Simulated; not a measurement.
# SrAsPt: structure types compared, part 4 of 4

Aim: relax 2 candidate structures of SrAsPt by the same steps and rank them by energy.

DFT PBE, scalar-relativistic, plane waves, PAW. The steps go on from the part before.

### 8 Full relaxation (candidate B)

File input.yaml:

```yaml
crystal:
  lattice:
    - [4.6773167417, 0.0, 0.0]
    - [0.0, 4.6773167417, 0.0]
    - [0.0, 0.0, 6.6916130992]
  atoms:
    - { symbol: Sr, position: [0.0, 0.5, 0.3375984573] }
    - { symbol: Sr, position: [0.5, 0.0, 0.6624015427] }
    - { symbol: As, position: [0.0, 0.0, 0.0] }
    - { symbol: As, position: [0.5, 0.5, 0.0] }
    - { symbol: Pt, position: [0.0, 0.5, 0.8342920521] }
    - { symbol: Pt, position: [0.5, 0.0, 0.1657079479] }
basis:
  ecutwfc: 420
kpoints:
  mp_grid: { grid: [8, 8, 6] }
hamiltonian:
  xc: pbe
scf:
  occupations: { method: gaussian, width: 0.1 }
output:
  forces: true
  stress: true
  eigenvalues: true
relax:
  adjacent_minimum: "off"
  f_tol: 0.01
  max_steps: 80
  cell: { stress_tol: 0.05 }
```

The run is started by

```console
$ dft run input.yaml --threads 1 --pin off --max-ram 2560MiB --backend cpu --events-out ev --progress --plain --runs-dir out
```

Standard output:

```text
Warning: RAYON_NUM_THREADS=1 ignored (pool sized by the plan → 1); use --threads N
Engine: dft, aarch64-unknown-linux-gnu
Pseudopotentials: kind: paw
Pseudopotential: Sr, paw, valence charge 10, recommended cutoff 420 eV (normal), Sr.paw
Pseudopotential: As, paw, valence charge 15, recommended cutoff 420 eV (normal), As.paw
Pseudopotential: Pt, paw, valence charge 18, recommended cutoff 420 eV (normal), Pt.paw
Functional definition: PBE
  parameter kappa = 0.804
  parameter beta = 0.06672455060314922
  exchange = pbe_x(kappa = kappa, mu = beta*pi^2/3)
  correlation = pbe_c(beta = beta)
Crystal: 6 atoms, lattice volume = 146.394 Å³
Basis set: ecut = 420 eV, 2863 PW (Γ), exchange–correlation on 64×64×90 points (8 copies of the dense FFT grid, shifted against one another)
Bands: 52, of which v1, the nominal top of the filled ones, is band 43 counted from 1 (42 counted from 0)
Symmetry: 16 space group operations
Space group: P4/nmm (ITA 129), of the structure as read, at distance tolerance 5.3e-5 Å
k-points: 60 of 384
Non-local potential: Sr, projectors of the file, l = 0: 3, l = 1: 2, l = 2: 2
Non-local potential: As, projectors of the file, l = 0: 2, l = 1: 2, l = 2: 3, l = 3: 1
Non-local potential: Pt, projectors of the file, l = 0: 3, l = 1: 2, l = 2: 2, l = 3: 1
PAW form: soft (Blöchl's): semilocal exchange-correlation on the pseudo side does not see the compensation charge
PAW one-centre angular grid: Sr, 110 points (default); XC on 64 Gauss nodes
PAW one-centre angular grid: As, 590 points (default); XC on 64 Gauss nodes
PAW one-centre angular grid: Pt, 590 points (default); XC on 64 Gauss nodes
Initial density: superposition of atomic densities (neutral atoms: chi_scale 0, normalization atom), corrected by the library's trained network
Initial wavefunctions: pseudopotential atomic-orbital guess
Functional: x = pbe(κ = 0.804, μ = 0.2195149727645171), c = pbe(β = 0.06672455060314922)
SCF iter   1: F=—  HF=-41850.912052 eV  |F-HF|=—  |Δ(HF+E_count)|=         —  Δρ=5.11e-3  dr2=4.84e-2  ethr=1.77e-3  ⟨swp⟩=10.1  Hψ=14093  notcnv=0  defer=3
preconditioner: auto → Kerker (q_TF=auto, 2.497 Å⁻¹)  [metal: Δε(μ)=0.012 eV  Ē_g=10.311 eV  σ=0.100 eV  W_gap=0.07  n_scr=36 (ndim 8)  ℏωp=20.8 eV  f_vac=0.006  D(μ)=4.17/eV (n_scr^D=28)]
SCF iter   2: F=—  HF=-41850.916366 eV  |F-HF|=—  |Δ(HF+E_count)|=   4.31e-3  Δρ=2.21e-3  dr2=5.53e-3  ethr=5.63e-5  ⟨swp⟩=2.0  Hψ=4181  notcnv=0  defer=6
SCF iter   3: F=—  HF=-41850.916540 eV  |F-HF|=—  |Δ(HF+E_count)|=   1.73e-4  Δρ=8.78e-4  dr2=1.69e-3  ethr=6.43e-6  ⟨swp⟩=1.8  Hψ=3390  notcnv=0  defer=6
SCF iter   4: F=—  HF=-41850.916576 eV  |F-HF|=—  |Δ(HF+E_count)|=   3.61e-5  Δρ=2.50e-4  dr2=3.17e-4  ethr=1.97e-6  ⟨swp⟩=2.4  Hψ=3990  notcnv=0  defer=6
SCF iter   5: F=—  HF=-41850.916585 eV  |F-HF|=—  |Δ(HF+E_count)|=   8.89e-6  Δρ=1.10e-4  dr2=8.54e-5  ethr=3.69e-7  ⟨swp⟩=2.0  Hψ=4759  notcnv=0  defer=6
SCF iter   6: F=—  HF=-41850.916569 eV  |F-HF|=—  |Δ(HF+E_count)|=   1.53e-5  Δρ=6.16e-5  dr2=2.17e-5  ethr=9.93e-8  ⟨swp⟩=2.0  Hψ=4936  notcnv=0  defer=6
SCF iter   7: F=—  HF=-41850.916567 eV  |F-HF|=—  |Δ(HF+E_count)|=   2.79e-6  Δρ=2.11e-5  dr2=1.49e-6  ethr=2.52e-8  ⟨swp⟩=3.0  Hψ=5001  notcnv=0  defer=6
SCF iter   8: F=—  HF=-41850.916567 eV  |F-HF|=—  |Δ(HF+E_count)|=   1.66e-8  Δρ=6.16e-6  dr2=1.06e-7  ethr=1.73e-9  ⟨swp⟩=2.0  Hψ=3657  notcnv=0  defer=6
SCF iter   9: F=-41850.916567 eV  HF=-41850.916567 eV  |F-HF|=3.04e-9  |Δ(HF+E_count)|=   4.71e-9  Δρ=1.55e-6  dr2=7.51e-9  ethr=1.16e-10  ⟨swp⟩=9.9  Hψ=12240  notcnv=0
SCF 1 converged in 9 iterations: F = -41850.916567 eV  dr2 = 7.51e-9
relax step   1: F+E_penalty+E_count = -41850.91656651 eV  Δ(F+E_penalty+E_count) = +0.000e0 eV  max|allowed force component| = 1.459e-1 eV/Å  Δτ_max = 0.0000 Å  P = +0.239 GPa  Ω = 146.394 Å³  (9 SCF iters, dr2 threshold 1.00e-7 eV, accepted)
Crystal: 6 atoms, lattice volume = 147.551 Å³
Basis set: ecut = 420 eV, 2893 PW (Γ), exchange–correlation on 64×64×90 points (8 copies of the dense FFT grid, shifted against one another)
Initial density: handed on by an earlier stage of this run
Initial wavefunctions: those handed on with the density
iter 1 solved again at ethr=3.27e-5 eV; its pass at ethr=3.10e-3 eV (dr2=2.81e-2 eV) is discarded
SCF iter   1: F=—  HF=-41850.962447 eV  |F-HF|=—  |Δ(HF+E_count)|=         —  Δρ=3.61e-3  dr2=2.85e-2  ethr=3.27e-5  ⟨swp⟩=2.1  Hψ=15475  notcnv=0
preconditioner: auto → LDOS  [metal: Δε(μ)=0.041 eV  Ē_g=10.283 eV  σ=0.100 eV  W_gap=0.22  n_scr=36 (ndim 8)  ℏωp=20.7 eV  f_vac=0.019  D(μ)=3.70/eV (n_scr^D=28)  β→1.0]
SCF iter   2: F=—  HF=-41850.956413 eV  |F-HF|=—  |Δ(HF+E_count)|=   6.03e-3  Δρ=1.33e-3  dr2=3.88e-3  ethr=3.27e-5  ⟨swp⟩=2.0  Hψ=4813  notcnv=0
SCF iter   3: F=—  HF=-41850.955869 eV  |F-HF|=—  |Δ(HF+E_count)|=   5.44e-4  Δρ=6.51e-4  dr2=6.87e-4  ethr=4.52e-6  ⟨swp⟩=2.0  Hψ=5587  notcnv=0
SCF iter   4: F=—  HF=-41850.955688 eV  |F-HF|=—  |Δ(HF+E_count)|=   1.81e-4  Δρ=2.40e-4  dr2=1.31e-4  ethr=7.99e-7  ⟨swp⟩=2.0  Hψ=5343  notcnv=0
SCF iter   5: F=—  HF=-41850.955658 eV  |F-HF|=—  |Δ(HF+E_count)|=   3.06e-5  Δρ=5.56e-5  dr2=4.71e-6  ethr=1.53e-7  ⟨swp⟩=2.0  Hψ=3818  notcnv=0
SCF iter   6: F=-41850.955658 eV  HF=-41850.955658 eV  |F-HF|=6.12e-8  |Δ(HF+E_count)|=   5.35e-7  Δρ=1.53e-5  dr2=4.17e-7  ethr=6.98e-10  ⟨swp⟩=8.3  Hψ=15179  notcnv=0
SCF 2 converged in 6 iterations: F = -41850.955658 eV  dr2 = 4.17e-7
relax step   2: F+E_penalty+E_count = -41850.95565826 eV  Δ(F+E_penalty+E_count) = -3.909e-2 eV  max|allowed force component| = 1.230e-2 eV/Å  Δτ_max = 0.0367 Å  P = -0.169 GPa  Ω = 147.551 Å³  energy of the carried Pulay correction = -1.791e-4 eV  (6 SCF iters, dr2 threshold 6.00e-7 eV, accepted)
Crystal: 6 atoms, lattice volume = 145.930 Å³
Basis set: ecut = 420 eV, 2837 PW (Γ), exchange–correlation on 64×64×90 points (8 copies of the dense FFT grid, shifted against one another)
iter 1 solved again at ethr=7.59e-6 eV; its pass at ethr=3.10e-3 eV (dr2=6.53e-3 eV) is discarded
SCF iter   1: F=—  HF=-41850.961022 eV  |F-HF|=—  |Δ(HF+E_count)|=         —  Δρ=1.64e-3  dr2=6.81e-3  ethr=7.59e-6  ⟨swp⟩=1.8  Hψ=17091  notcnv=0
preconditioner: auto → LDOS  [metal: Δε(μ)=0.020 eV  Ē_g=10.265 eV  σ=0.100 eV  W_gap=0.11  n_scr=36 (ndim 8)  ℏωp=20.8 eV  f_vac=0.017  D(μ)=3.84/eV (n_scr^D=28)  β→1.0]
SCF iter   2: F=—  HF=-41850.960124 eV  |F-HF|=—  |Δ(HF+E_count)|=   8.99e-4  Δρ=1.25e-3  dr2=3.08e-3  ethr=7.59e-6  ⟨swp⟩=2.0  Hψ=4272  notcnv=0
SCF iter   3: F=—  HF=-41850.959792 eV  |F-HF|=—  |Δ(HF+E_count)|=   3.32e-4  Δρ=5.37e-4  dr2=7.63e-4  ethr=3.58e-6  ⟨swp⟩=2.0  Hψ=5521  notcnv=0
SCF iter   4: F=—  HF=-41850.959689 eV  |F-HF|=—  |Δ(HF+E_count)|=   1.03e-4  Δρ=1.58e-4  dr2=5.57e-5  ethr=8.87e-7  ⟨swp⟩=2.0  Hψ=3541  notcnv=0
SCF iter   5: F=—  HF=-41850.959690 eV  |F-HF|=—  |Δ(HF+E_count)|=   4.14e-7  Δρ=3.53e-5  dr2=3.27e-6  ethr=6.48e-8  ⟨swp⟩=2.0  Hψ=4231  notcnv=0
SCF iter   6: F=-41850.959690 eV  HF=-41850.959690 eV  |F-HF|=2.84e-8  |Δ(HF+E_count)|=   5.33e-7  Δρ=6.96e-6  dr2=6.47e-8  ethr=6.98e-10  ⟨swp⟩=7.7  Hψ=15013  notcnv=0
SCF 3 converged in 6 iterations: F = -41850.959690 eV  dr2 = 6.47e-8
relax step   3: F+E_penalty+E_count = -41850.95969016 eV  Δ(F+E_penalty+E_count) = -4.032e-3 eV  max|allowed force component| = 2.614e-2 eV/Å  Δτ_max = 0.0107 Å  P = +0.362 GPa  Ω = 145.930 Å³  energy of the carried Pulay correction = +7.239e-5 eV  (6 SCF iters, dr2 threshold 6.00e-7 eV, accepted)
Crystal: 6 atoms, lattice volume = 146.965 Å³
Basis set: ecut = 420 eV, 2845 PW (Γ), exchange–correlation on 64×64×90 points (8 copies of the dense FFT grid, shifted against one another)
iter 1 solved again at ethr=4.27e-6 eV; its pass at ethr=3.10e-3 eV (dr2=3.67e-3 eV) is discarded
SCF iter   1: F=—  HF=-41850.962036 eV  |F-HF|=—  |Δ(HF+E_count)|=         —  Δρ=1.03e-3  dr2=3.78e-3  ethr=4.27e-6  ⟨swp⟩=2.1  Hψ=15330  notcnv=0
preconditioner: auto → LDOS  [metal: Δε(μ)=0.036 eV  Ē_g=10.262 eV  σ=0.100 eV  W_gap=0.20  n_scr=36 (ndim 8)  ℏωp=20.8 eV  f_vac=0.017  D(μ)=3.77/eV (n_scr^D=28)  β→1.0]
SCF iter   2: F=—  HF=-41850.961919 eV  |F-HF|=—  |Δ(HF+E_count)|=   1.17e-4  Δρ=1.18e-3  dr2=3.19e-3  ethr=4.27e-6  ⟨swp⟩=2.0  Hψ=4115  notcnv=0
SCF iter   3: F=—  HF=-41850.961398 eV  |F-HF|=—  |Δ(HF+E_count)|=   5.21e-4  Δρ=1.54e-4  dr2=3.51e-5  ethr=3.71e-6  ⟨swp⟩=2.0  Hψ=3811  notcnv=0
SCF iter   4: F=—  HF=-41850.961402 eV  |F-HF|=—  |Δ(HF+E_count)|=   4.14e-6  Δρ=4.53e-5  dr2=3.40e-6  ethr=4.08e-8  ⟨swp⟩=2.1  Hψ=4761  notcnv=0
SCF iter   5: F=-41850.961403 eV  HF=-41850.961403 eV  |F-HF|=4.55e-8  |Δ(HF+E_count)|=   1.00e-6  Δρ=1.52e-5  dr2=4.10e-7  ethr=6.98e-10  ⟨swp⟩=7.7  Hψ=15362  notcnv=0
SCF 4 converged in 5 iterations: F = -41850.961403 eV  dr2 = 4.10e-7
relax step   4: F+E_penalty+E_count = -41850.96140299 eV  Δ(F+E_penalty+E_count) = -1.713e-3 eV  max|allowed force component| = 1.445e-2 eV/Å  Δτ_max = 0.0025 Å  P = -0.098 GPa  Ω = 146.965 Å³  energy of the carried Pulay correction = -8.863e-5 eV  (5 SCF iters, dr2 threshold 6.00e-7 eV, accepted)
Crystal: 6 atoms, lattice volume = 146.780 Å³
iter 1 solved again at ethr=3.83e-7 eV; its pass at ethr=3.10e-3 eV (dr2=3.29e-4 eV) is discarded
SCF iter   1: F=—  HF=-41850.961558 eV  |F-HF|=—  |Δ(HF+E_count)|=         —  Δρ=3.05e-4  dr2=3.70e-4  ethr=3.83e-7  ⟨swp⟩=2.2  Hψ=13062  notcnv=0
preconditioner: auto → LDOS  [metal: Δε(μ)=0.025 eV  Ē_g=10.258 eV  σ=0.100 eV  W_gap=0.14  n_scr=36 (ndim 8)  ℏωp=20.8 eV  f_vac=0.017  D(μ)=3.79/eV (n_scr^D=28)  β→1.0]
SCF iter   2: F=—  HF=-41850.961587 eV  |F-HF|=—  |Δ(HF+E_count)|=   2.93e-5  Δρ=4.12e-4  dr2=4.60e-4  ethr=3.83e-7  ⟨swp⟩=2.0  Hψ=5480  notcnv=0
SCF iter   3: F=—  HF=-41850.961513 eV  |F-HF|=—  |Δ(HF+E_count)|=   7.35e-5  Δρ=1.19e-4  dr2=3.33e-5  ethr=3.83e-7  ⟨swp⟩=2.0  Hψ=3699  notcnv=0
SCF iter   4: F=—  HF=-41850.961497 eV  |F-HF|=—  |Δ(HF+E_count)|=   1.64e-5  Δρ=1.02e-5  dr2=2.92e-7  ethr=3.87e-8  ⟨swp⟩=2.0  Hψ=3956  notcnv=0
SCF iter   5: F=—  HF=-41850.961501 eV  |F-HF|=—  |Δ(HF+E_count)|=   3.69e-6  Δρ=3.09e-6  dr2=1.50e-8  ethr=2.96e-11  ⟨swp⟩=4.6  Hψ=16719  notcnv=0
SCF iter   6: F=-41850.961501 eV  HF=-41850.961501 eV  |F-HF|=9.75e-10  |Δ(HF+E_count)|=   6.54e-9  Δρ=1.08e-6  dr2=1.62e-9  ethr=1.75e-11  ⟨swp⟩=3.0  Hψ=11735  notcnv=0
SCF 5 converged in 6 iterations: F = -41850.961501 eV  dr2 = 1.62e-9
relax step   5: F+E_penalty+E_count = -41850.96150052 eV  Δ(F+E_penalty+E_count) = -9.753e-5 eV  max|allowed force component| = 2.445e-3 eV/Å  Δτ_max = 0.0014 Å  P = +0.004 GPa  Ω = 146.780 Å³  energy of the carried Pulay correction = -5.996e-5 eV  (6 SCF iters, dr2 threshold 2.55e-8 eV, accepted)
Initial wavefunctions: pseudopotential atomic-orbital guess (no wavefunctions were taken with the density)
iter 1 solved again at ethr=4.89e-6 eV; its pass at ethr=3.10e-3 eV (dr2=4.20e-3 eV) is discarded
SCF iter   1: F=—  HF=-41850.961644 eV  |F-HF|=—  |Δ(HF+E_count)|=         —  Δρ=5.62e-5  dr2=4.75e-7  ethr=4.89e-6  ⟨swp⟩=3.1  Hψ=21591  notcnv=0
eigensolver tolerance schedule: the retry pair's looser diagonalisation over-reported the residual by 8850.88 of it (diagonalisation noise at an unbounded share of the residual, at the tolerance the schedule requests for it); recorded, not acted on — ethr = c·dr2/N_el stays at c = 1.0e-1
preconditioner: auto → LDOS  [metal: Δε(μ)=0.027 eV  Ē_g=10.261 eV  σ=0.100 eV  W_gap=0.15  n_scr=36 (ndim 8)  ℏωp=20.8 eV  f_vac=0.017  D(μ)=3.79/eV (n_scr^D=28)  β→1.0]
SCF iter   2: F=—  HF=-41850.961660 eV  |F-HF|=—  |Δ(HF+E_count)|=   1.56e-5  Δρ=9.82e-6  dr2=4.95e-8  ethr=5.52e-10  ⟨swp⟩=3.5  Hψ=8272  notcnv=0
SCF iter   3: F=—  HF=-41850.961660 eV  |F-HF|=—  |Δ(HF+E_count)|=   2.67e-8  Δρ=1.46e-6  dr2=1.97e-9  ethr=5.76e-11  ⟨swp⟩=2.0  Hψ=5702  notcnv=0
SCF iter   4: F=—  HF=-41850.961660 eV  |F-HF|=—  |Δ(HF+E_count)|=   4.39e-9  Δρ=4.99e-7  dr2=4.13e-10  ethr=2.29e-12  ⟨swp⟩=2.1  Hψ=5404  notcnv=0
SCF iter   5: F=-41850.961660 eV  HF=-41850.961660 eV  |F-HF|=7.28e-12  |Δ(HF+E_count)|=  5.82e-11  Δρ=1.05e-7  dr2=1.73e-11  ethr=1.00e-12  ⟨swp⟩=5.1  Hψ=14826  notcnv=0
SCF 6 converged in 5 iterations: F = -41850.961660 eV  dr2 = 1.73e-11
relax step   6: F+E_penalty+E_count = -41850.96166003 eV  Δ(F+E_penalty+E_count) = -1.595e-4 eV  max|allowed force component| = 2.425e-3 eV/Å  Δτ_max = 0.0000 Å  P = +0.003 GPa  Ω = 146.780 Å³  stress off target by 6.47e-3 GPa  SCF on the basis re-selected at this cell (its energy is not comparable with the rows above)  (5 SCF iters)
basis re-selected at this cell: Δ(F+E_penalty+E_count) = -1.595e-4 eV, ΔP = -0.002 GPa vs the last step (what re-selecting the basis moved, of the pressure what is left beyond the Pulay correction that the steps carried, after the strain that the cell walked since its last selection, with what the two solves' SCF thresholds leave and, on support functions, any second-order correction that the steps lacked; it is no measure of the basis error at this ecutwfc). This SCF's stress stands 6.47e-3 GPa from its target on what of the cell is left free (relax.cell.stress_tol is 5.00e-2 GPa) and its largest allowed force component is 2.43e-3 eV/Å (relax.f_tol is 1.00e-2 eV/Å): within both
SCF converged after 5 iterations
Free energy (F): -41850.961660 eV
Harris-Foulkes:  -41850.961660 eV  (|F-HF|=7.28e-12)
Internal energy: -41850.942723 eV  (E = F + TS)
E sigma→0 (E₀):  -41850.952192 eV
Entropy (-TS):   -0.018937 eV (-3.156 meV/atom)
Fermi energy:    11.826601 eV
--- Per-component energies (eV) ---
  E_band       = -1217.796593
  E_kinetic    = 1974.010162
  E_local      = -11497.976241  (includes V_loc(G=0)·N_el)
  E_nonlocal   = -537.174173
  E_hartree    = 5065.637382
  E_xc         = -1030.150262
  E_vxc        = -1090.284987  (∫ρ·V_xc dr)
  E_paw        = -27969.203810  (= ΣΔE_a)
  E_vpaw       = -197.646676  (= ΣTr[D̂ρ^β])
  E_aug_tail   = 0.000409  (compensation charges beyond the density's cutoff)
  E_ewald      = -7856.086189
  E_smearing   = -0.018937  (= −TS)
  E_closure    = 0.000000  (closes the sum)
  Σ components = -41850.961660   (vs F -41850.961660, Δ=0.00e0)
--- Forces (eV/Å), atoms counted from 1 ---
  atom   1  Sr     0.00000000     0.00000000    -0.00117123
  atom   2  Sr     0.00000000     0.00000000     0.00117123
  atom   3  As     0.00000000     0.00000000     0.00000000
  atom   4  As     0.00000000     0.00000000     0.00000000
  atom   5  Pt     0.00000000     0.00000000    -0.00242536
  atom   6  Pt     0.00000000     0.00000000     0.00242536
  max |Σ_I F_I| component: 0.00e0 eV/Å
--- Stress (GPa, compression-positive) ---
        0.006469       0.000000       0.000000
        0.000000       0.006469       0.000000
        0.000000       0.000000      -0.004549
  P = ⅓ Tr σ = 0.0028 GPa (0.028 kbar)
--- Band table (eV; the first three rows and the last of 60) ---
  k-point 0: bands = ["-86.4976", "-86.4976", "-40.7657", "-40.7657", "-40.7637", "-40.7637", "-40.6588", "-40.6572", "-24.1137", "-24.1087", "-24.1083", "-24.0926", "-24.0777", "-24.0777", "-24.0754", "-24.0754", "-24.0646", "-24.0591", "-23.6729", "-23.6450", "-5.8215", "-5.7750", "-5.7750", "-5.6833", "-5.6388", "-5.6388", "-0.7524", "1.2836", "6.3619", "6.3619", "6.4441", "7.2568", "8.2607", "8.4029", "8.4029", "8.5685", "8.6194", "9.0528", "9.9303", "10.7153", "10.7153", "10.7246", "12.8304", "12.8304", "12.8420", "13.2413", "13.6350", "14.9859", "14.9859", "15.1866", "15.2365", "15.2365"]
  k-point 1: bands = ["-86.4976", "-86.4976", "-40.7657", "-40.7657", "-40.7637", "-40.7637", "-40.6588", "-40.6572", "-24.1137", "-24.1087", "-24.1083", "-24.0926", "-24.0777", "-24.0777", "-24.0754", "-24.0754", "-24.0646", "-24.0591", "-23.6725", "-23.6453", "-5.8178", "-5.7741", "-5.7741", "-5.6984", "-5.6400", "-5.6400", "-0.7324", "1.2853", "6.3487", "6.3725", "6.3725", "7.2365", "8.2678", "8.4165", "8.4165", "8.5816", "8.7857", "9.0439", "10.1338", "10.6734", "10.6734", "10.7305", "12.5797", "12.7179", "12.7179", "13.5636", "13.7275", "14.9472", "15.0110", "15.0110", "15.2997", "15.5442"]
  k-point 2: bands = ["-86.4976", "-86.4976", "-40.7657", "-40.7657", "-40.7637", "-40.7637", "-40.6588", "-40.6572", "-24.1137", "-24.1087", "-24.1083", "-24.0926", "-24.0777", "-24.0777", "-24.0754", "-24.0754", "-24.0646", "-24.0591", "-23.6717", "-23.6458", "-5.8040", "-5.7721", "-5.7721", "-5.7347", "-5.6424", "-5.6424", "-0.6920", "1.2887", "6.1765", "6.3941", "6.3941", "7.1966", "8.2825", "8.4440", "8.4440", "8.7225", "8.9983", "9.0255", "10.5948", "10.5948", "10.6949", "10.7419", "12.3623", "12.5125", "12.5125", "12.9525", "14.2920", "14.5856", "15.1888", "15.1888", "15.3794", "15.5495"]
  k-point 59: bands = ["-86.4976", "-86.4976", "-40.7665", "-40.7665", "-40.7637", "-40.7637", "-40.6578", "-40.6578", "-24.1093", "-24.1093", "-24.1010", "-24.1010", "-24.0806", "-24.0806", "-24.0762", "-24.0762", "-24.0614", "-24.0614", "-23.6551", "-23.6551", "-5.8375", "-5.8375", "-5.7415", "-5.7415", "-5.6761", "-5.6761", "0.6791", "0.6791", "5.3329", "5.3329", "7.7444", "7.7444", "8.6806", "8.6806", "8.7095", "8.7095", "9.1359", "9.1359", "9.1493", "9.1493", "9.6888", "9.6888", "11.4168", "11.4168", "13.2517", "13.2517", "14.7488", "14.7488", "16.0802", "16.0802", "16.2510", "16.2510"]
--- Relaxed structure (5 steps of the walk, 5 accepted, 1 SCFs on fresh bases) ---
  F+E_penalty+E_count = -41850.96166003 eV   max|allowed force component| = 2.425e-3 eV/Å   (the final SCF, on the basis selected at the relaxed cell)
  cell:  # Å, volume = 146.7804 Å³
    - [4.7602418351111195, -6.836845981211278e-34, 0.0]
    - [-6.836845981211278e-34, 4.7602418351111195, 0.0]
    - [0.0, 0.0, 6.4775389277691175]
  atoms:
    - { symbol: Sr, position: [-1.5079085925599064e-36, 0.5, 0.3393794398410393] }
    - { symbol: Sr, position: [0.5, -2.4662682758313075e-36, 0.6606205601589606] }
    - { symbol: As, position: [-5.3681545895132585e-36, -5.361452773546326e-37, 5.400801253811913e-21] }
    - { symbol: As, position: [0.5, 0.5, 5.4008012538118815e-21] }
    - { symbol: Pt, position: [6.534270567759587e-36, 0.5, 0.8394094873992645] }
    - { symbol: Pt, position: [0.5, 2.359039220360393e-36, 0.16059051260073534] }
```

Wall time 3.2 min (1 thread of Arm Neoverse V2, shared host); peak memory 0.61 GiB.

Relaxation path:

| step | E - E(step 1) (eV/cell) | largest force component (eV/Å) | pressure (GPa) | volume (Å³) |
| --- | --- | --- | --- | --- |
| 1 | 0.0000 | 0.1459 | 0.24 | 146.39 |
| 2 | -0.0391 | 0.0123 | -0.17 | 147.55 |
| 3 | -0.0431 | 0.0261 | 0.36 | 145.93 |
| 4 | -0.0448 | 0.0144 | -0.10 | 146.97 |
| 5 | -0.0449 | 0.0024 | 0.00 | 146.78 |
| 6 | -0.0451 | 0.0024 | 0.00 | 146.78 |

Step 1 is the start. Step 6 repeats the geometry before it on a plane-wave basis chosen anew for that cell, so its energy need not be comparable with the rows above.

|  | before | after | change |
| --- | --- | --- | --- |
| a (Å) | 4.677 | 4.760 | +1.8 % |
| b (Å) | 4.677 | 4.760 | +1.8 % |
| c (Å) | 6.692 | 6.478 | -3.2 % |
| volume (Å³/atom) | 24.40 | 24.46 | +0.3 % |
| shortest distance (Å) | 2.588 | 2.598 | +0.4 % |
| space group (0.01 Å) | P4/nmm | P4/nmm | same |

The run keeps the 16 symmetry operations of the start, so it could not have lowered the symmetry.

### 9 What came out

The summary covers parts 1 to 4.

Formation energies count from the elements, computed with the same settings in runs not shown here.

```
candidate                                                                start  space group at the end  atoms  volume (Å³/atom)  energy above the lowest (meV/atom)  gap on the mesh (eV)  formation energy (eV/atom)
        A  structure listed in a database for this formula (P6_3/mmc, No. 194)                P6_3/mmc      6             24.19                                 0.0                  0.00                      -1.007
        B                                         MnVAs type (P4/nmm, No. 129)                  P4/nmm      6             24.46                               306.8                  0.00                      -0.700
```

What this shows: The lowest is A, in P6_3/mmc; B follows 307 meV/atom higher. The ranking holds among these candidates alone. With -1.01 eV/atom the lowest lies under the elements, which doesn't yet make it stable against other compounds of them. The runs treat Pt without spin-orbit coupling.
